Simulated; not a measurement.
**TiBe12: candidate structures**

Aim: relax 2 candidate structures of TiBe12 by the same steps and rank them by energy.

Computed with an electronic-structure code (DFT PBE, scalar-relativistic, plane waves, PAW, unless a step's input says otherwise).

### 1 The starting structure

Symmetry: I4/mmm, No. 139, tetragonal system. The conventional cell has a = 7.325 Å, b = 7.325 Å, c = 4.164 Å, α = 90.00°, β = 90.00°, γ = 90.00°. Ti (site symmetry 4/mmm) is surrounded by 20 Be at 2.57 to 2.79 Å. Around Be (site symmetry 2/m) lie 10 Be at 2.08 to 2.23 Å. Around Be (site symmetry m2m) lie 9 Be at 2.19 to 2.34 Å. Around Be (site symmetry m2m) lie 10 Be at 2.12 to 2.34 Å.

Coordinates:

```cif
data_structure
_symmetry_space_group_name_H-M 'P 1'
_symmetry_Int_Tables_number 1
_cell_length_a 5.5820
_cell_length_b 5.5820
_cell_length_c 5.5820
_cell_angle_alpha 97.996
_cell_angle_beta 97.996
_cell_angle_gamma 136.204
_cell_volume 111.69
loop_
_atom_site_label
_atom_site_type_symbol
_atom_site_fract_x
_atom_site_fract_y
_atom_site_fract_z
_atom_site_occupancy
Ti1 Ti 0.00000 0.00000 0.00000 1
Be1 Be 0.00000 0.00000 0.50000 1
Be2 Be 0.50000 0.50000 0.50000 1
Be3 Be 0.00000 0.50000 0.00000 1
Be4 Be 0.50000 0.00000 0.00000 1
Be5 Be 0.35078 0.00000 0.35078 1
Be6 Be 0.64922 0.00000 0.64922 1
Be7 Be 0.00000 0.64922 0.64922 1
Be8 Be 0.00000 0.35078 0.35078 1
Be9 Be 0.28293 0.50000 0.78293 1
Be10 Be 0.71707 0.50000 0.21707 1
Be11 Be 0.50000 0.71707 0.21707 1
Be12 Be 0.50000 0.28293 0.78293 1
```

This is candidate A: structure listed in a database for this formula (I4/mmm, No. 139).

### 2 A first look at the start (candidate A)

File input.yaml:

```yaml
crystal:
  lattice:
    - [-3.6622526575, 3.6622526575, 2.081838585]
    - [3.6622526575, -3.6622526575, 2.081838585]
    - [3.6622526575, 3.6622526575, -2.081838585]
  atoms:
    - { symbol: Ti, position: [0.0, 0.0, 0.0] }
    - { symbol: Be, position: [0.0, 0.0, 0.5] }
    - { symbol: Be, position: [0.5, 0.5, 0.5] }
    - { symbol: Be, position: [0.0, 0.5, 0.0] }
    - { symbol: Be, position: [0.5, 0.0, 0.0] }
    - { symbol: Be, position: [0.35078321, 0.0, 0.35078321] }
    - { symbol: Be, position: [0.64921679, 0.0, 0.64921679] }
    - { symbol: Be, position: [0.0, 0.64921679, 0.64921679] }
    - { symbol: Be, position: [0.0, 0.35078321, 0.35078321] }
    - { symbol: Be, position: [0.28293362, 0.5, 0.78293362] }
    - { symbol: Be, position: [0.71706638, 0.5, 0.21706638] }
    - { symbol: Be, position: [0.5, 0.71706638, 0.21706638] }
    - { symbol: Be, position: [0.5, 0.28293362, 0.78293362] }
basis:
  ecutwfc: 420
kpoints:
  mp_grid: { grid: [6, 6, 6] }
hamiltonian:
  xc: pbe
scf:
  occupations: { method: gaussian, width: 0.1 }
  lower_state_search: "off"
output:
  forces: true
  stress: true
  eigenvalues: true
```

Run with:

```bash
$ dft run input.yaml --threads 1 --pin off --max-ram 2560MiB --backend cpu --events-out ev --progress --plain --runs-dir out
```

Output (excerpt; [...] marks lines left out):

```text
Warning: RAYON_NUM_THREADS=1 ignored (pool sized by the plan → 1); use --threads N
[...]
Pseudopotentials: kind: paw
Pseudopotential: Ti, paw, valence charge 12, recommended cutoff 420 eV (normal), Ti.paw
Pseudopotential: Be, paw, valence charge 2, recommended cutoff 420 eV (normal), Be.paw
Functional definition: PBE
[...]
Crystal: 13 atoms, lattice volume = 111.687 Å³
Basis set: ecut = 420 eV, 2199 PW (Γ), exchange–correlation on 80×80×80 points (8 copies of the dense FFT grid, shifted against one another)
Bands: 31, of which v1, the nominal top of the filled ones, is band 18 counted from 1 (17 counted from 0)
Symmetry: 16 space group operations
Space group: I4/mmm (ITA 139), of the structure as read, at distance tolerance 4.8e-5 Å
[...]
Entropy (-TS):   -0.010427 eV (-0.802 meV/atom)
Fermi energy:    8.357104 eV
[...]
--- Forces (eV/Å), atoms counted from 1 ---
  atom   1  Ti     0.00000000     0.00000000     0.00000000
  atom   2  Be    -0.00000000     0.00000000     0.00000000
  atom   3  Be    -0.00000000     0.00000000    -0.00000000
  atom   4  Be    -0.00000000    -0.00000000     0.00000000
  atom   5  Be    -0.00000000    -0.00000000    -0.00000000
  atom   6  Be     0.00000000     0.03271872     0.00000000
  atom   7  Be     0.00000000    -0.03271872     0.00000000
  atom   8  Be    -0.03271872     0.00000000     0.00000000
[...]
--- Stress (GPa, compression-positive) ---
        0.279563       0.000000       0.000000
        0.000000       0.279563       0.000000
        0.000000       0.000000      -1.732810
  P = ⅓ Tr σ = -0.3912 GPa (-3.912 kbar)
--- Band table (eV; the first three rows and the last of 30) ---
[...]
```

Wall time 8.7 s (1 thread of Arm Neoverse V1, shared host); peak memory 0.39 GiB.

From the probe: pressure -0.4 GPa, largest force 0.04 eV/Å, gap on this mesh none (metal). The gap decides the next run's mesh: 10×10×10 points.

[end of part 1 of 3]
